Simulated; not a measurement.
# Acetylacetone (keto form) (C5H8O2): one molecule under many settings, part 2 of 2

Gaussian basis; the settings change from run to run. The steps go on from the part before.

## 7. revPBE0/STO-3G

This run has coordinates scaled by 0.96, density fitting with def2-universal-jkfit, finite nuclei, relativity set to scalar.

Input file in.yaml:

```yaml
crystal:
  periodic: [false, false, false]
  atoms:
    - {symbol: C, position_ang: [-2.121565, -0.013999, -0.289430]}
    - {symbol: C, position_ang: [-0.994934, 0.332681, 0.534444]}
    - {symbol: O, position_ang: [-0.892021, 1.348766, 1.077281]}
    - {symbol: C, position_ang: [0.068777, -0.667722, 0.613081]}
    - {symbol: C, position_ang: [0.997468, -0.391613, -0.482284]}
    - {symbol: C, position_ang: [2.064204, 0.525407, -0.183287]}
    - {symbol: O, position_ang: [0.836472, -0.862167, -1.526485]}
    - {symbol: H, position_ang: [-2.650757, -0.802382, 0.159888]}
    - {symbol: H, position_ang: [-2.752309, 0.809818, -0.410839]}
    - {symbol: H, position_ang: [-1.784926, -0.367242, -1.219121]}
    - {symbol: H, position_ang: [0.542745, -0.568636, 1.540607]}
    - {symbol: H, position_ang: [-0.313604, -1.632797, 0.481955]}
    - {symbol: H, position_ang: [2.723495, 0.079539, 0.502290]}
    - {symbol: H, position_ang: [1.674826, 1.380909, 0.284636]}
    - {symbol: H, position_ang: [2.581106, 0.780765, -1.054417]}
basis:
  gaussian: {orbitals: STO-3G, fitting: {mean_field: def2-universal-jkfit}, nuclear_model: gaussian}
hamiltonian: {xc: {name: revPBE0}, pseudopotentials: {relativity: scalar}}
output: {forces: true}
```

The run is started by

```bash
$ dft run in.yaml --threads 4 --pin off --events-out ev --progress --plain --max-ram 11315MiB
```

Log (excerpt; [...] marks lines left out):

```text
Functional definition: revPBE0
  name "revPBE0"
  cite "Zhang & Yang, Phys. Rev. Lett. 80, 890 (1998) doi:10.1103/PhysRevLett.80.890"
  cite "Adamo & Barone, J. Chem. Phys. 110, 6158 (1999) doi:10.1063/1.478522"
  cite "Perdew, Burke & Ernzerhof, Phys. Rev. Lett. 77, 3865 (1996) doi:10.1103/PhysRevLett.77.3865"
[...]
673 factors; integrals over basis functions are off by at most 5.1e-3 eV
[...]
mean field -9286.83867208 eV, -341.2850263538 hartree, gradient 8.2e-5 eV, S^2 0.000000; 0 other end points of the search recorded, 0 dependent functions left out
[...]
reference -9286.83869521 eV, -341.2850272036 hartree; 27, 27 occupied and 16, 16 virtual orbitals, 673 factors
Total energy: -9286.83869521 eV, -341.2850272036 hartree
Relativity: scalar
Atom 0 at    -2.121565    -0.013999    -0.289430 Å, force    -1.551909    -1.001298    -1.307024 eV/Å
[...]
Atom 5 at     2.064204     0.525407    -0.183287 Å, force     1.511171     1.393566     0.946049 eV/Å
Atom 6 at     0.836472    -0.862167    -1.526485 Å, force    -1.503188    -4.748842   -10.577900 eV/Å
Atom 7 at    -2.650757    -0.802382     0.159888 Å, force    -1.322707    -1.661436     0.903982 eV/Å
Atom 8 at    -2.752309     0.809818    -0.410839 Å, force    -1.568139     1.837407    -0.409292 eV/Å
Atom 9 at    -1.784926    -0.367242    -1.219121 Å, force     0.575169    -0.671091    -2.144542 eV/Å
Atom 10 at     0.542745    -0.568636     1.540607 Å, force     1.136142    -0.011297     2.144770 eV/Å
Atom 11 at    -0.313604    -1.632797     0.481955 Å, force    -0.896526    -2.254592    -0.060816 eV/Å
Atom 12 at     2.723495     0.079539     0.502290 Å, force     1.589931    -0.873691     1.426689 eV/Å
Atom 13 at     1.674826     1.380909     0.284636 Å, force    -0.715317     2.007075     0.915816 eV/Å
Atom 14 at     2.581106     0.780765    -1.054417 Å, force     1.297686     0.724783    -1.947303 eV/Å
Dipole moment:     0.015100    -0.141629     0.130148 e Å
```

Run time: 0.75 s. Hardware: 4 threads of Arm Neoverse V1, shared host.

Largest force 11.692 eV/Å, dipole 0.93 D.

## 8. RPBE/def2-mTZVP

This run has D3(BJ) dispersion, relativity set to none, the search for lower states set to light.

Input file in.yaml:

```yaml
crystal:
  periodic: [false, false, false]
  atoms:
    - {symbol: C, position_ang: [-2.209963, -0.014583, -0.301489]}
    - {symbol: C, position_ang: [-1.036390, 0.346542, 0.556713]}
    - {symbol: O, position_ang: [-0.929189, 1.404964, 1.122168]}
    - {symbol: C, position_ang: [0.071643, -0.695543, 0.638626]}
    - {symbol: C, position_ang: [1.039029, -0.407930, -0.502379]}
    - {symbol: C, position_ang: [2.150213, 0.547299, -0.190924]}
    - {symbol: O, position_ang: [0.871325, -0.898090, -1.590089]}
    - {symbol: H, position_ang: [-2.761205, -0.835814, 0.166550]}
    - {symbol: H, position_ang: [-2.866988, 0.843561, -0.427958]}
    - {symbol: H, position_ang: [-1.859298, -0.382544, -1.269918]}
    - {symbol: H, position_ang: [0.565359, -0.592330, 1.604799]}
    - {symbol: H, position_ang: [-0.326671, -1.700830, 0.502036]}
    - {symbol: H, position_ang: [2.836974, 0.082854, 0.523219]}
    - {symbol: H, position_ang: [1.744610, 1.438447, 0.296496]}
    - {symbol: H, position_ang: [2.688652, 0.813297, -1.098351]}
basis:
  gaussian: {orbitals: def2-mTZVP}
hamiltonian: {xc: {name: RPBE}, dispersion: d3bj, pseudopotentials: {relativity: none}}
scf: {lower_state_search: light}
output: {forces: true}
```

Same command.

Log (excerpt; [...] marks lines left out):

```text
Functional definition: RPBE
  name "RPBE"
  cite "Hammer, Hansen & Nørskov, Phys. Rev. B 59, 7413 (1999) doi:10.1103/PhysRevB.59.7413"
  cite "Perdew, Burke & Ernzerhof, Phys. Rev. Lett. 77, 3865 (1996) doi:10.1103/PhysRevLett.77.3865"
[...]
1576 factors; their error is unknown
[...]
mean field -9412.82260040 eV, -345.9148503244 hartree, gradient 2.0e-5 eV, S^2 0.000000; 0 other end points of the search recorded, 0 dependent functions left out
[...]
reference -9412.82264781 eV, -345.9148520668 hartree; 27, 27 occupied and 140, 140 virtual orbitals, 1576 factors
Total energy: -9414.34587032 eV, -345.9708294616 hartree
Atom 0 at    -2.209963    -0.014583    -0.301489 Å, force    -0.062873    -0.083509    -0.124969 eV/Å
Atom 1 at    -1.036390     0.346542     0.556713 Å, force    -0.117825    -1.076862    -0.513345 eV/Å
[...]
Atom 5 at     2.150213     0.547299    -0.190924 Å, force     0.058717     0.124462     0.087341 eV/Å
Atom 6 at     0.871325    -0.898090    -1.590089 Å, force    -0.258938    -0.731701    -1.651576 eV/Å
Atom 7 at    -2.761205    -0.835814     0.166550 Å, force    -0.149012    -0.197783     0.087249 eV/Å
Atom 8 at    -2.866988     0.843561    -0.427958 Å, force    -0.160865     0.189225    -0.036010 eV/Å
Atom 9 at    -1.859298    -0.382544    -1.269918 Å, force     0.053873    -0.096049    -0.223201 eV/Å
Atom 10 at     0.565359    -0.592330     1.604799 Å, force     0.100681     0.017481     0.199379 eV/Å
Atom 11 at    -0.326671    -1.700830     0.502036 Å, force    -0.080634    -0.207535    -0.024583 eV/Å
Atom 12 at     2.836974     0.082854     0.523219 Å, force     0.178776    -0.084741     0.172427 eV/Å
Atom 13 at     1.744610     1.438447     0.296496 Å, force    -0.065530     0.207513     0.120626 eV/Å
Atom 14 at     2.688652     0.813297    -1.098351 Å, force     0.133522     0.068431    -0.200966 eV/Å
Dipole moment:     0.024268    -0.227471     0.209000 e Å
```

It took 2.2 s on 4 threads of Arm Neoverse V1, shared host.

Largest force 1.825 eV/Å, dipole 1.49 D.

## 9. RPA/cc-pVDZ

This run has coordinates scaled by 0.92.

Input file in.yaml:

```yaml
crystal:
  periodic: [false, false, false]
  atoms:
    - {symbol: C, position_ang: [-2.033166, -0.013416, -0.277370]}
    - {symbol: C, position_ang: [-0.953479, 0.318819, 0.512176]}
    - {symbol: O, position_ang: [-0.854854, 1.292567, 1.032394]}
    - {symbol: C, position_ang: [0.065911, -0.639900, 0.587536]}
    - {symbol: C, position_ang: [0.955907, -0.375296, -0.462189]}
    - {symbol: C, position_ang: [1.978196, 0.503515, -0.175650]}
    - {symbol: O, position_ang: [0.801619, -0.826243, -1.462882]}
    - {symbol: H, position_ang: [-2.540308, -0.768949, 0.153226]}
    - {symbol: H, position_ang: [-2.637629, 0.776076, -0.393721]}
    - {symbol: H, position_ang: [-1.710554, -0.351940, -1.168325]}
    - {symbol: H, position_ang: [0.520130, -0.544943, 1.476415]}
    - {symbol: H, position_ang: [-0.300537, -1.564764, 0.461874]}
    - {symbol: H, position_ang: [2.610016, 0.076225, 0.481362]}
    - {symbol: H, position_ang: [1.605042, 1.323371, 0.272776]}
    - {symbol: H, position_ang: [2.473560, 0.748233, -1.010483]}
basis:
  gaussian: {orbitals: cc-pVDZ}
hamiltonian: {xc: {name: HSE06}}
correlation: {method: rpa}
```

The command is unchanged.

Log (excerpt; [...] marks lines left out):

```text
Functional definition: HSE06
  name "HSE06"
  cite "Heyd, Scuseria & Ernzerhof, J. Chem. Phys. 118, 8207 (2003) doi:10.1063/1.1564060"
  cite "Krukau, Vydrov, Izmaylov & Scuseria, J. Chem. Phys. 125, 224106 (2006) doi:10.1063/1.2404663"
  cite "Heyd & Scuseria, J. Chem. Phys. 120, 7274 (2004) doi:10.1063/1.1668634"
  cite "Ernzerhof & Perdew, J. Chem. Phys. 109, 3313 (1998) doi:10.1063/1.476928"
  cite "Perdew, Burke & Ernzerhof, Phys. Rev. Lett. 77, 3865 (1996) doi:10.1103/PhysRevLett.77.3865"
  parent pbe
[...]
  # The whole range is PBE's own exchange, as in plane waves. The composition of these papers is wPBEh.
[...]
1255 factors; integrals over basis functions are off by at most 6.7e-4 eV
111 factors; integrals over basis functions are off by at most 2.4e-7 eV
[...]
mean field -9394.83682409 eV, -345.2538852363 hartree, gradient 7.1e-6 eV, S^2 0.000000; 0 other end points of the search recorded, 0 dependent functions left out
7 core orbitals not correlated: weight in the atoms' cores, before any rotation towards them, 1.000 or more for the frozen orbitals, at most 0.000 for the correlated occupied ones
reference -9349.61378423 eV, -343.5919691745 hartree; 20, 20 occupied and 111, 111 virtual orbitals, 1255 factors
Total energy: -9389.45307461 eV, -345.0560360919 hartree
```

It took 3.5 s on 4 threads of Arm Neoverse V1, shared host; peak memory 0.35 GiB.

## 10. RPBE/def2-SVP

Set apart from the defaults: multiplicity 3, D3(BJ) dispersion.

Input file in.yaml:

```yaml
crystal:
  periodic: [false, false, false]
  atoms:
    - {symbol: C, position_ang: [-2.209963, -0.014583, -0.301489]}
    - {symbol: C, position_ang: [-1.036390, 0.346542, 0.556713]}
    - {symbol: O, position_ang: [-0.929189, 1.404964, 1.122168]}
    - {symbol: C, position_ang: [0.071643, -0.695543, 0.638626]}
    - {symbol: C, position_ang: [1.039029, -0.407930, -0.502379]}
    - {symbol: C, position_ang: [2.150213, 0.547299, -0.190924]}
    - {symbol: O, position_ang: [0.871325, -0.898090, -1.590089]}
    - {symbol: H, position_ang: [-2.761205, -0.835814, 0.166550]}
    - {symbol: H, position_ang: [-2.866988, 0.843561, -0.427958]}
    - {symbol: H, position_ang: [-1.859298, -0.382544, -1.269918]}
    - {symbol: H, position_ang: [0.565359, -0.592330, 1.604799]}
    - {symbol: H, position_ang: [-0.326671, -1.700830, 0.502036]}
    - {symbol: H, position_ang: [2.836974, 0.082854, 0.523219]}
    - {symbol: H, position_ang: [1.744610, 1.438447, 0.296496]}
    - {symbol: H, position_ang: [2.688652, 0.813297, -1.098351]}
basis:
  gaussian: {orbitals: def2-SVP}
magnetization: {spin_polarized: true, initial_magnetization: 2}
hamiltonian: {xc: {name: RPBE}, dispersion: d3bj}
```

Launched as before.

Log:

```text
Functional definition: RPBE
  name "RPBE"
  cite "Hammer, Hansen & Nørskov, Phys. Rev. B 59, 7413 (1999) doi:10.1103/PhysRevB.59.7413"
  cite "Perdew, Burke & Ernzerhof, Phys. Rev. Lett. 77, 3865 (1996) doi:10.1103/PhysRevLett.77.3865"
  parameter kappa = 0.804
  parameter beta = 0.06672455060314922
  exchange = rpbe_x(kappa = kappa, mu = beta*pi^2/3)
  correlation = pbe_c(beta = beta)
1540 factors; their error is unknown
mean field evaluation 1: about -9388.2477 eV, gradient 4.8e1 eV
mean field evaluation 2: about -9380.8604 eV, gradient 6.0e1 eV
mean field evaluation 4: about -9393.8989 eV, gradient 3.0e1 eV
mean field evaluation 8: about -9399.6171 eV, gradient 2.9e-1 eV
mean field evaluation 16: about -9399.5480 eV, gradient 1.6e-4 eV
mean field evaluation 32: about -9399.1702 eV, gradient 3.0e-4 eV
mean field -9399.54795820 eV, -345.4270162214 hartree, gradient 2.2e-5 eV, S^2 2.003096; 3 other end points of the search recorded, 0 dependent functions left out
reference -9399.54799142 eV, -345.4270174422 hartree; 28, 26 occupied and 110, 112 virtual orbitals, 1540 factors
Total energy: -9401.07121393 eV, -345.4829948370 hartree
```

Wall time 6.5 s (4 threads of Arm Neoverse V1, shared host); peak memory 0.25 GiB.

⟨S²⟩ 2.003.

## 11. All runs side by side

| level | charge | multiplicity | geometry | functions | energy (eV) | time |
| --- | --- | --- | --- | --- | --- | --- |
| PBEsol/def2-mTZVPP | 0 | 1 | relaxed | 183 | -9364.981 | 2.3 s |
| revPBE0/def2-TZVPD | 0 | 3 | scaled | 337 | -9404.040 | 28 s |
| PBE-QIDH/def2-SVP | 0 | 1 | relaxed | 138 | -9387.993 | 7.5 s |
| B3LYP5/cc-pVTZ | 0 | 1 | shaken | 322 | -9406.632 | 7.5 s |
| B2PLYP/cc-pVTZ | 0 | 1 | relaxed | 322 | -9410.102 | 11 s |
| revPBE0/STO-3G | 0 | 1 | scaled | 43 | -9286.839 | 0.75 s |
| RPBE/def2-mTZVP | 0 | 1 | relaxed | 167 | -9414.346 | 2.2 s |
| RPA/cc-pVDZ | 0 | 1 | scaled | 138 | -9389.453 | 3.5 s |
| RPBE/def2-SVP | 0 | 3 | relaxed | 138 | -9401.071 | 6.5 s |

## 12. Results

What follows sums up all 2 parts.

| quantity | value |
| --- | --- |
| runs | 9 |
| quickest | revPBE0/STO-3G, 0.75 s |
| slowest | revPBE0/def2-TZVPD, 28 s |
| spread of total energies, same state and geometry | 49.4 eV |
| dipole, same state and geometry | 1.49 to 1.54 D |

**Reading.** revPBE0/def2-TZVPD took 37 times as long as revPBE0/STO-3G. The jobs differ in tasks and options as well as level. Total energies at one charge and spin differ by 49 eV between levels, so only differences within one level mean anything. At the PBE0-D4/def2-TZVP geometry and in the same state, the sound runs without point charges leave forces up to 1.83 eV/Å (RPBE/def2-mTZVP), against 11.7 eV/Å where the atoms were moved. At that geometry and state the dipole changes by 4 % between the lowest and highest value.
